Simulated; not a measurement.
# CHClSe: a spread of methods and bases

Aim: run CHClSe under a spread of inputs, and see what each costs and gives.

The runs use an electronic-structure code, Gaussian basis; the settings change from run to run.

**1. The geometry**

The structure was relaxed beforehand with PBE0-D4 in a triple-zeta def2 set.

SMILES `ClC=[Se]`, 4 atoms, charge 0, spin multiplicity 1.

Atoms are counted from 1 here; the program's logs count them from 0.

Bond lengths: Cl1–C2 1.708 Å, C2–Se3 1.740 Å, C2–H4 1.086 Å. Angles: Cl1–C2–Se3 126.4°, Cl1–C2–H4 110.8°, Se3–C2–H4 122.8°.

**2. SPW92/def2-TZVPP**

Set apart from the defaults: high accuracy.

Input file in.yaml:

```yaml
crystal:
  periodic: [false, false, false]
  atoms:
    - {symbol: Cl, position_ang: [1.387500, -0.102725, -0.893451]}
    - {symbol: C, position_ang: [0.004559, -0.057575, 0.107248]}
    - {symbol: Se, position_ang: [-1.546327, 0.615491, -0.304822]}
    - {symbol: H, position_ang: [0.209769, -0.515392, 1.070724]}
basis:
  gaussian: {orbitals: def2-TZVPP}
hamiltonian: {xc: {name: SPW92}}
accuracy: high
output: {forces: true}
```

The run is started by

```
$ dft run in.yaml --threads 2 --pin off --events-out ev --progress --plain --max-ram 4352MiB
```

What it wrote:

```text
Functional definition: SPW92
  name "SPW92"
  cite "Dirac, Proc. Camb. Phil. Soc. 26, 376 (1930) doi:10.1017/S0305004100016108"
  cite "Slater, Phys. Rev. 81, 385 (1951) doi:10.1103/PhysRev.81.385"
  cite "Perdew & Wang, Phys. Rev. B 45, 13244 (1992) doi:10.1103/PhysRevB.45.13244"
  exchange = slater_x
  correlation = pw_c
2051 factors; integrals over basis functions are off by at most 4.3e-9 eV
mean field evaluation 1: about -78775.8275 eV, gradient 5.5e1 eV
mean field evaluation 2: about -78748.1312 eV, gradient 1.1e2 eV
mean field evaluation 4: about -78781.5613 eV, gradient 1.5e1 eV
mean field evaluation 8: about -78782.2961 eV, gradient 5.4e-1 eV
mean field evaluation 16: about -78782.2966 eV, gradient 5.0e-5 eV
mean field -78782.29657634 eV, -2895.1959986219 hartree, gradient 2.1e-8 eV, S^2 0.000000; 0 other end points of the search recorded, 0 dependent functions left out
the calculation of the forces begins
reference -78782.29657869 eV, -2895.1959987083 hartree; 29, 29 occupied and 106, 106 virtual orbitals, 2051 factors
Total energy: -78782.29657869 eV, -2895.1959987083 hartree
Atom 0 at     1.387500    -0.102725    -0.893451 Å, force    -0.073525     0.003597     0.050287 eV/Å
Atom 1 at     0.004559    -0.057575     0.107248 Å, force    -0.020674     0.149897    -0.352982 eV/Å
Atom 2 at    -1.546327     0.615491    -0.304822 Å, force     0.017709    -0.003840    -0.004735 eV/Å
Atom 3 at     0.209769    -0.515392     1.070724 Å, force     0.076491    -0.149654     0.307431 eV/Å
Dipole moment:     0.142270    -0.105547     0.145770 e Å
```

Wall time 5 s (2 threads of Arm Neoverse V1, shared host); peak memory 0.33 GiB.

Largest force 0.384 eV/Å, dipole 1.10 D.

**3. r2SCAN/def2-SVP**

Options: rVV10 dispersion, high accuracy, the search for lower states set to full.

Changes to in.yaml since step 2:

```diff
@@ -8,5 +8,5 @@
 basis:
-  gaussian: {orbitals: def2-TZVPP}
-hamiltonian: {xc: {name: SPW92}}
+  gaussian: {orbitals: def2-SVP}
+hamiltonian: {xc: {name: r2SCAN}, dispersion: rvv10}
 accuracy: high
-output: {forces: true}
+scf: {lower_state_search: full}
```

The command is unchanged.

What it wrote (excerpt; [...] marks lines left out):

```text
Functional definition: r2SCAN+rVV10
  name "r2SCAN+rVV10"
  cite "Furness, Kaplan, Ning, Perdew & Sun, J. Phys. Chem. Lett. 11, 8208 (2020) doi:10.1021/acs.jpclett.0c02405"
  cite "Furness, Kaplan, Ning, Perdew & Sun, J. Phys. Chem. Lett. 11, 9248 (2020) doi:10.1021/acs.jpclett.0c03077"
  cite "Vydrov & Van Voorhis, J. Chem. Phys. 133, 244103 (2010) doi:10.1063/1.3521275"
  cite "Sabatini, Gorni & de Gironcoli, Phys. Rev. B 87, 041108(R) (2013) doi:10.1103/PhysRevB.87.041108"
  cite "Ning et al., Phys. Rev. B 106, 075422 (2022) doi:10.1103/PhysRevB.106.075422"
  parent "r2scan"
[...]
1310 factors; integrals over basis functions are off by at most 4.3e-9 eV
[...]
mean field -78907.85273775 eV, -2899.8101024489 hartree, gradient 3.6e-8 eV, S^2 0.000000; 0 other end points of the search recorded, 0 dependent functions left out
reference -78907.85273818 eV, -2899.8101024646 hartree; 29, 29 occupied and 40, 40 virtual orbitals, 1310 factors
Total energy: -78907.85273818 eV, -2899.8101024646 hartree
```

It took 14 s on 2 threads of Arm Neoverse V1, shared host.

**4. HSE06/6-31G***

Options: multiplicity 3, coordinates scaled by 1.12, D4 dispersion, the search for lower states set to light.

Input file in.yaml:

```yaml
crystal:
  periodic: [false, false, false]
  atoms:
    - {symbol: Cl, position_ang: [1.554000, -0.115052, -1.000666]}
    - {symbol: C, position_ang: [0.005106, -0.064484, 0.120118]}
    - {symbol: Se, position_ang: [-1.731886, 0.689350, -0.341401]}
    - {symbol: H, position_ang: [0.234941, -0.577239, 1.199211]}
basis:
  gaussian: {orbitals: "6-31G*"}
magnetization: {spin_polarized: true, initial_magnetization: 2}
hamiltonian: {xc: {name: HSE06}, dispersion: d4}
scf: {lower_state_search: light}
```

Same command.

What it wrote (excerpt; [...] marks lines left out):

```text
Functional definition: HSE06
  name "HSE06"
  cite "Heyd, Scuseria & Ernzerhof, J. Chem. Phys. 118, 8207 (2003) doi:10.1063/1.1564060"
  cite "Krukau, Vydrov, Izmaylov & Scuseria, J. Chem. Phys. 125, 224106 (2006) doi:10.1063/1.2404663"
  cite "Heyd & Scuseria, J. Chem. Phys. 120, 7274 (2004) doi:10.1063/1.1668634"
  cite "Ernzerhof & Perdew, J. Chem. Phys. 109, 3313 (1998) doi:10.1063/1.476928"
  cite "Perdew, Burke & Ernzerhof, Phys. Rev. Lett. 77, 3865 (1996) doi:10.1103/PhysRevLett.77.3865"
  parent pbe
[...]
  # The whole range is PBE's own exchange, as in plane waves. The composition of these papers is wPBEh.
[...]
672 factors; integrals over basis functions are off by at most 7.7e-4 eV
54 factors; integrals over basis functions are off by at most 3.4e-7 eV
[...]
mean field -78900.47294548 eV, -2899.5389000849 hartree, gradient 1.1e-5 eV, S^2 2.007965; 2 other end points of the search recorded, 0 dependent functions left out
reference -78900.47297200 eV, -2899.5389010596 hartree; 30, 28 occupied and 41, 43 virtual orbitals, 672 factors
Total energy: -78900.54272787 eV, -2899.5414645404 hartree
```

Wall time 3.7 s (2 threads of Arm Neoverse V1, shared host).

⟨S²⟩ 2.008.

**5. B2PLYP/aug-cc-pVDZ**

This run has multiplicity 3, density fitting with def2-universal-jkfit, the search for lower states set to full.

Input file in.yaml:

```yaml
crystal:
  periodic: [false, false, false]
  atoms:
    - {symbol: Cl, position_ang: [1.387500, -0.102725, -0.893451]}
    - {symbol: C, position_ang: [0.004559, -0.057575, 0.107248]}
    - {symbol: Se, position_ang: [-1.546327, 0.615491, -0.304822]}
    - {symbol: H, position_ang: [0.209769, -0.515392, 1.070724]}
basis:
  gaussian: {orbitals: aug-cc-pVDZ, fitting: {mean_field: def2-universal-jkfit}}
magnetization: {spin_polarized: true, initial_magnetization: 2}
hamiltonian: {xc: {name: B2PLYP}}
scf: {lower_state_search: full}
output: {forces: true}
```

The command is unchanged.

What it wrote (excerpt; [...] marks lines left out):

```text
Functional definition: B2PLYP
  name "B2PLYP"
  cite "Grimme, J. Chem. Phys. 124, 034108 (2006) doi:10.1063/1.2148954"
  cite "Becke, Phys. Rev. A 38, 3098 (1988) doi:10.1103/PhysRevA.38.3098"
  cite "Lee, Yang & Parr, Phys. Rev. B 37, 785 (1988) doi:10.1103/PhysRevB.37.785"
[...]
487 factors; integrals over basis functions are off by at most 2.5e-1 eV
[...]
mean field -78902.38099053 eV, -2899.6090194472 hartree, gradient 9.4e-6 eV, S^2 2.012760; 10 other end points of the search recorded, 0 dependent functions left out
15 core orbitals not correlated: weight in the atoms' cores, before any rotation towards them, 1.000 or more for the frozen orbitals, at most 0.000 for the correlated occupied ones
reference -78902.38114747 eV, -2899.6090252146 hartree; 15, 13 occupied and 65, 67 virtual orbitals, 487 factors
second order -13.12171121 eV of doubles, -0.00000000 eV of singles
[...]
Total energy: -78905.92400949 eV, -2899.7392229927 hartree
Atom 0 at     1.387500    -0.102725    -0.893451 Å, force     0.551959     0.158564    -0.834668 eV/Å
Atom 1 at     0.004559    -0.057575     0.107248 Å, force     2.699701    -1.505778     1.540974 eV/Å
Atom 2 at    -1.546327     0.615491    -0.304822 Å, force    -2.907594     1.321197    -0.918816 eV/Å
Atom 3 at     0.209769    -0.515392     1.070724 Å, force    -0.344066     0.026017     0.212509 eV/Å
Dipole moment:    -0.174866    -0.009255     0.163412 e Å
```

Run time: 20 s. Hardware: 2 threads of Arm Neoverse V1, shared host.

Largest force 3.454 eV/Å, dipole 1.15 D, ⟨S²⟩ 2.013.

**6. r2SCAN/aug-cc-pVDZ**

Set apart from the defaults: multiplicity 3, atoms shaken by 0.08 Å, density fitting with def2-universal-jkfit, rVV10 dispersion, relativity set to none, high accuracy, the search for lower states set to full.

Input file in.yaml:

```yaml
crystal:
  periodic: [false, false, false]
  atoms:
    - {symbol: Cl, position_ang: [1.464712, -0.060465, -0.984682]}
    - {symbol: C, position_ang: [0.071412, -0.019363, 0.183456]}
    - {symbol: Se, position_ang: [-1.469599, 0.487825, -0.226200]}
    - {symbol: H, position_ang: [0.236399, -0.543133, 1.011087]}
basis:
  gaussian: {orbitals: aug-cc-pVDZ, fitting: {mean_field: def2-universal-jkfit}}
magnetization: {spin_polarized: true, initial_magnetization: 2}
hamiltonian: {xc: {name: r2SCAN}, dispersion: rvv10, pseudopotentials: {relativity: none}}
accuracy: high
scf: {lower_state_search: full}
```

Same command.

What it wrote (excerpt; [...] marks lines left out):

```text
Functional definition: r2SCAN+rVV10
  name "r2SCAN+rVV10"
  cite "Furness, Kaplan, Ning, Perdew & Sun, J. Phys. Chem. Lett. 11, 8208 (2020) doi:10.1021/acs.jpclett.0c02405"
  cite "Furness, Kaplan, Ning, Perdew & Sun, J. Phys. Chem. Lett. 11, 9248 (2020) doi:10.1021/acs.jpclett.0c03077"
  cite "Vydrov & Van Voorhis, J. Chem. Phys. 133, 244103 (2010) doi:10.1063/1.3521275"
  cite "Sabatini, Gorni & de Gironcoli, Phys. Rev. B 87, 041108(R) (2013) doi:10.1103/PhysRevB.87.041108"
  cite "Ning et al., Phys. Rev. B 106, 075422 (2022) doi:10.1103/PhysRevB.106.075422"
  parent "r2scan"
[...]
487 factors; integrals over basis functions are off by at most 1.9e-1 eV
[...]
mean field -78917.63243267 eV, -2900.1694996083 hartree, gradient 4.2e-8 eV, S^2 2.008908; 12 other end points of the search recorded, 0 dependent functions left out
reference -78917.63244551 eV, -2900.1695000799 hartree; 30, 28 occupied and 65, 67 virtual orbitals, 487 factors
Total energy: -78917.63244551 eV, -2900.1695000799 hartree
```

It took 2.6 min on 2 threads of Arm Neoverse V1, shared host; peak memory 0.37 GiB.

⟨S²⟩ 2.009.

**7. r2SCAN/6-31G**

This run has a grid of angular degree 11.

Input file in.yaml:

```yaml
crystal:
  periodic: [false, false, false]
  atoms:
    - {symbol: Cl, position_ang: [1.387500, -0.102725, -0.893451]}
    - {symbol: C, position_ang: [0.004559, -0.057575, 0.107248]}
    - {symbol: Se, position_ang: [-1.546327, 0.615491, -0.304822]}
    - {symbol: H, position_ang: [0.209769, -0.515392, 1.070724]}
basis:
  gaussian: {orbitals: 6-31G, final_grid: {core_spheres: 5, valence_spheres: 4, degree: 11}}
hamiltonian: {xc: {name: r2SCAN}}
output: {forces: true}
```

Launched as before.

What it wrote (excerpt; [...] marks lines left out):

```text
Functional definition: r2SCAN
  name "r2SCAN"
  cite "Furness, Kaplan, Ning, Perdew & Sun, J. Phys. Chem. Lett. 11, 8208 (2020) doi:10.1021/acs.jpclett.0c02405"
  cite "Furness, Kaplan, Ning, Perdew & Sun, J. Phys. Chem. Lett. 11, 9248 (2020) doi:10.1021/acs.jpclett.0c03077"
  parent r2scan
[...]
551 factors; integrals over basis functions are off by at most 4.4e-4 eV
[...]
mean field -78911.18600805 eV, -2899.9325978730 hartree, gradient 3.1e-5 eV, S^2 0.000000; 0 other end points of the search recorded, 0 dependent functions left out
[...]
reference -78911.18602310 eV, -2899.9325984260 hartree; 29, 29 occupied and 24, 24 virtual orbitals, 551 factors
Total energy: -78911.18602310 eV, -2899.9325984260 hartree
Atom 0 at     1.387500    -0.102725    -0.893451 Å, force     1.910652    -0.063914    -1.378728 eV/Å
Atom 1 at     0.004559    -0.057575     0.107248 Å, force    -0.584883    -0.440366     1.555645 eV/Å
Atom 2 at    -1.546327     0.615491    -0.304822 Å, force    -1.218915     0.497040    -0.245057 eV/Å
Atom 3 at     0.209769    -0.515392     1.070724 Å, force    -0.106855     0.007240     0.068141 eV/Å
Dipole moment:     0.130145    -0.131505     0.219504 e Å
```

Wall time 1.1 s (2 threads of Arm Neoverse V1, shared host).

Largest force 2.357 eV/Å, dipole 1.38 D.

**8. r2SCAN0/pcseg-2**

Set apart from the defaults: finite nuclei.

Changes to in.yaml since step 7:

```diff
@@ -8,4 +8,4 @@
 basis:
-  gaussian: {orbitals: 6-31G, final_grid: {core_spheres: 5, valence_spheres: 4, degree: 11}}
-hamiltonian: {xc: {name: r2SCAN}}
+  gaussian: {orbitals: pcseg-2, nuclear_model: gaussian}
+hamiltonian: {xc: {name: r2SCAN0}}
 output: {forces: true}
```

The command is unchanged.

What it wrote (excerpt; [...] marks lines left out):

```text
Functional definition: r2SCAN0
  name "r2SCAN0"
  cite "Bursch, Neugebauer, Ehlert & Grimme, J. Chem. Phys. 156, 134105 (2022) doi:10.1063/5.0086040"
  cite "Furness, Kaplan, Ning, Perdew & Sun, J. Phys. Chem. Lett. 11, 8208 (2020) doi:10.1021/acs.jpclett.0c02405"
  cite "Furness, Kaplan, Ning, Perdew & Sun, J. Phys. Chem. Lett. 11, 9248 (2020) doi:10.1021/acs.jpclett.0c03077"
  parent r2scan
[...]
886 factors; their error is unknown
[...]
mean field -78923.78687103 eV, -2900.3956710461 hartree, gradient 3.9e-5 eV, S^2 0.000000; 0 other end points of the search recorded, 0 dependent functions left out
[...]
reference -78923.78687838 eV, -2900.3956713165 hartree; 29, 29 occupied and 92, 92 virtual orbitals, 886 factors
Total energy: -78923.78687838 eV, -2900.3956713165 hartree
Atom 0 at     1.387500    -0.102725    -0.893451 Å, force    -0.031086     0.000801     0.023059 eV/Å
Atom 1 at     0.004559    -0.057575     0.107248 Å, force    -0.115635    -0.013626     0.126423 eV/Å
Atom 2 at    -1.546327     0.615491    -0.304822 Å, force     0.180706    -0.076790     0.044027 eV/Å
Atom 3 at     0.209769    -0.515392     1.070724 Å, force    -0.033985     0.089615    -0.193509 eV/Å
Dipole moment:     0.145045    -0.117790     0.173717 e Å
```

It took 4.3 s on 2 threads of Arm Neoverse V1, shared host.

Largest force 0.216 eV/Å, dipole 1.23 D.

**9. HSE06/STO-3G**

Changes to in.yaml since step 8:

```diff
@@ -8,4 +8,3 @@
 basis:
-  gaussian: {orbitals: pcseg-2, nuclear_model: gaussian}
-hamiltonian: {xc: {name: r2SCAN0}}
-output: {forces: true}
+  gaussian: {orbitals: STO-3G}
+hamiltonian: {xc: {name: HSE06}}
```

Same command.

What it wrote (excerpt; [...] marks lines left out):

```text
Functional definition: HSE06
  name "HSE06"
  cite "Heyd, Scuseria & Ernzerhof, J. Chem. Phys. 118, 8207 (2003) doi:10.1063/1.1564060"
  cite "Krukau, Vydrov, Izmaylov & Scuseria, J. Chem. Phys. 125, 224106 (2006) doi:10.1063/1.2404663"
  cite "Heyd & Scuseria, J. Chem. Phys. 120, 7274 (2004) doi:10.1063/1.1668634"
  cite "Ernzerhof & Perdew, J. Chem. Phys. 109, 3313 (1998) doi:10.1063/1.476928"
  cite "Perdew, Burke & Ernzerhof, Phys. Rev. Lett. 77, 3865 (1996) doi:10.1103/PhysRevLett.77.3865"
  parent pbe
[...]
  # The whole range is PBE's own exchange, as in plane waves. The composition of these papers is wPBEh.
[...]
360 factors; integrals over basis functions are off by at most 2.4e-5 eV
43 factors; integrals over basis functions are off by at most 2.0e-7 eV
[...]
mean field -78038.43428780 eV, -2867.8595637261 hartree, gradient 3.5e-5 eV, S^2 0.000000; 0 other end points of the search recorded, 0 dependent functions left out
reference -78038.43430443 eV, -2867.8595643373 hartree; 29, 29 occupied and 4, 4 virtual orbitals, 360 factors
Total energy: -78038.43430443 eV, -2867.8595643373 hartree
```

Run time: 0.5 s. Hardware: 2 threads of Arm Neoverse V1, shared host.

**10. r2SCANh/def2-TZVP**

This run has coordinates scaled by 1.12, density fitting with def2-universal-jkfit, D4 dispersion, the search for lower states set to light.

Input file in.yaml:

```yaml
crystal:
  periodic: [false, false, false]
  atoms:
    - {symbol: Cl, position_ang: [1.554000, -0.115052, -1.000666]}
    - {symbol: C, position_ang: [0.005106, -0.064484, 0.120118]}
    - {symbol: Se, position_ang: [-1.731886, 0.689350, -0.341401]}
    - {symbol: H, position_ang: [0.234941, -0.577239, 1.199211]}
basis:
  gaussian: {orbitals: def2-TZVP, fitting: {mean_field: def2-universal-jkfit}}
hamiltonian: {xc: {name: r2SCANh}, dispersion: d4}
scf: {lower_state_search: light}
```

Same command.

What it wrote (excerpt; [...] marks lines left out):

```text
Functional definition: r2SCANh
  name "r2SCANh"
  cite "Bursch, Neugebauer, Ehlert & Grimme, J. Chem. Phys. 156, 134105 (2022) doi:10.1063/5.0086040"
  cite "Furness, Kaplan, Ning, Perdew & Sun, J. Phys. Chem. Lett. 11, 8208 (2020) doi:10.1021/acs.jpclett.0c02405"
  cite "Furness, Kaplan, Ning, Perdew & Sun, J. Phys. Chem. Lett. 11, 9248 (2020) doi:10.1021/acs.jpclett.0c03077"
  parent r2scan
[...]
487 factors; integrals over basis functions are off by at most 5.5e-1 eV
[...]
mean field -78922.18203955 eV, -2900.3366945770 hartree, gradient 5.7e-5 eV, S^2 0.000000; 0 other end points of the search recorded, 0 dependent functions left out
reference -78922.18204727 eV, -2900.3366948608 hartree; 29, 29 occupied and 93, 93 virtual orbitals, 487 factors
Total energy: -78922.20282297 eV, -2900.3374583535 hartree
```

Run time: 2.9 s. Hardware: 2 threads of Arm Neoverse V1, shared host.

**11. All runs side by side**

```tsv
level	charge	multiplicity	geometry	functions	energy (eV)	time
SPW92/def2-TZVPP	0	1	relaxed	135	-78782.297	5 s
r2SCAN/def2-SVP	0	1	relaxed	69	-78907.853	14 s
HSE06/6-31G*	0	3	scaled	71	-78900.543	3.7 s
B2PLYP/aug-cc-pVDZ	0	3	relaxed	95	-78905.924	20 s
r2SCAN/aug-cc-pVDZ	0	3	shaken	95	-78917.632	2.6 min
r2SCAN/6-31G	0	1	relaxed	53	-78911.186	1.1 s
r2SCAN0/pcseg-2	0	1	relaxed	121	-78923.787	4.3 s
HSE06/STO-3G	0	1	relaxed	33	-78038.434	0.5 s
r2SCANh/def2-TZVP	0	1	scaled	122	-78922.203	2.9 s
```

**12. Results**

| quantity | value |
| --- | --- |
| runs | 9 |
| quickest | HSE06/STO-3G, 0.5 s |
| slowest | r2SCAN/aug-cc-pVDZ, 2.6 min |
| spread of total energies, same state and geometry | 885.4 eV |
| dipole, same state and geometry | 1.10 to 1.38 D |

What this shows: r2SCAN/aug-cc-pVDZ took 315 times as long as HSE06/STO-3G. The jobs differ in tasks and options as well as level. The totals spread over 885 eV; they can't be compared across methods or bases. At the PBE0-D4/def2-TZVP geometry and in the same state, runs without warnings or point charges leave forces up to 2.36 eV/Å (r2SCAN/6-31G). At that geometry and state the dipole changes by 25 % between the lowest and highest value.
